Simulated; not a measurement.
Debugging an equation of state with a fit of TiC, space group Fm-3m (Python API).

`tic.py`
```python
"""Energy against volume for TiC, with a fit."""

import dft as az
import numpy as np

VECTORS = np.array([
    [0.0, 2.1593, 2.1593],
    [2.1593, 0.0, 2.1593],
    [2.1593, 2.1593, 0.0],
])
SITES = [
    ("Ti", (0.0, 0.0, 0.0)),
    ("C", (0.5, 0.5, 0.5)),
]


def crystal_on(cell):
    crystal = az.Crystal(lattice=az.Lattice.of(cell))
    for symbol, position in SITES:
        crystal = crystal.atom(symbol, position)
    return crystal

# uniform scaling of the cell
volumes, energies = [], []
for scale in np.linspace(0.94, 1.06, 7):
    cell = VECTORS * scale ** (1 / 3)
    base = (
        crystal_on(cell).calculation()
        .functional("pbe")
        .basis(34 * az.Ry)
        .occupations("methfessel_paxton", width=0.1)  # the run then minimises F = E - TS
        .relax()  # relax until the tolerances are met
        .elastic("clamped_ion")
        .kpoints(11, 11, 11)  # sampling of the Brillouin zone
    )
    r = base.run(threads=1, pin="off").report
    volumes.append(abs(np.linalg.det(cell)) / len(SITES))
    energies.append(r["free_energy_ev"] / len(SITES))
    print(f"V = {volumes[-1]:8.4f} A^3/atom  F = {energies[-1]:.5f} eV/atom")

# third-order Birch-Murnaghan: a cubic in V^(-2/3)
x = np.array(volumes) ** (-2 / 3)
poly = np.polynomial.Polynomial.fit(x, energies, 3).convert()
roots = poly.deriv().roots()
x0 = min((r.real for r in roots if abs(r.imag) < 1e-9 and poly.deriv(2)(r.real) > 0), key=lambda r: abs(r - x.mean()))
v0 = x0 ** -1.5
b0 = 4 / 9 * poly.deriv(2)(x0) * v0 ** (-7 / 3) * 160.21766
b1 = 4 + 2 / 3 * x0 * poly.deriv(3)(x0) / poly.deriv(2)(x0)
print(f"V0 = {v0:.4f} A^3/atom, B0 = {b0:.1f} GPa, dB/dP = {b1:.2f}")
```

Running `python tic.py` prints:
```text
Traceback (most recent call last):
  File "tic.py", line 33, in <module>
    .elastic("clamped_ion")
     ~~~~~~~^^^^^^^^^^^^^^^
  ...
dft.errors.InputError: .elastic: this is already a relax run, and a run has one kind. Branch from the calculation before .relax(…) to get a elastic run with the same settings
```
(Library frames cut from the traceback.)

Find the fault and give the corrected script.

The fault: two kinds of run are asked of one calculation. The correction:

```diff
--- before
+++ after
@@ -31,4 +31,2 @@
         .occupations("methfessel_paxton", width=0.1)  # the run then minimises F = E - TS
-        .relax()  # relax until the tolerances are met
-        .elastic("clamped_ion")
         .kpoints(11, 11, 11)  # sampling of the Brillouin zone
```

The mended script runs so:

```console
$ python tic.py
V =   9.4638 A^3/atom  F = -1376.09421 eV/atom
V =   9.6652 A^3/atom  F = -1376.11606 eV/atom
V =   9.8665 A^3/atom  F = -1376.12990 eV/atom
V =  10.0679 A^3/atom  F = -1376.13648 eV/atom
V =  10.2693 A^3/atom  F = -1376.13649 eV/atom
V =  10.4706 A^3/atom  F = -1376.13055 eV/atom
V =  10.6720 A^3/atom  F = -1376.11923 eV/atom
V0 = 10.1681 A^3/atom, B0 = 250.9 GPa, dB/dP = 4.01
```

What to keep in mind:
- Absolute energies stand on the zero of these potentials, so only differences at equal settings mean something.
- Of the deposited cell: the entry's cell lengths or inner coordinates differ somewhat from later room-temperature determinations.
- The structure is a deposited one; some such entries were measured under pressure or heat, so a shift against it needn't be the functional's error alone.
- The whole script took 5.2 s on 1 thread of Arm Neoverse V2, on a shared host, peak memory 0.35 GiB.

(A comment or docstring line of the script was reworded after the run, the code is as it ran.)
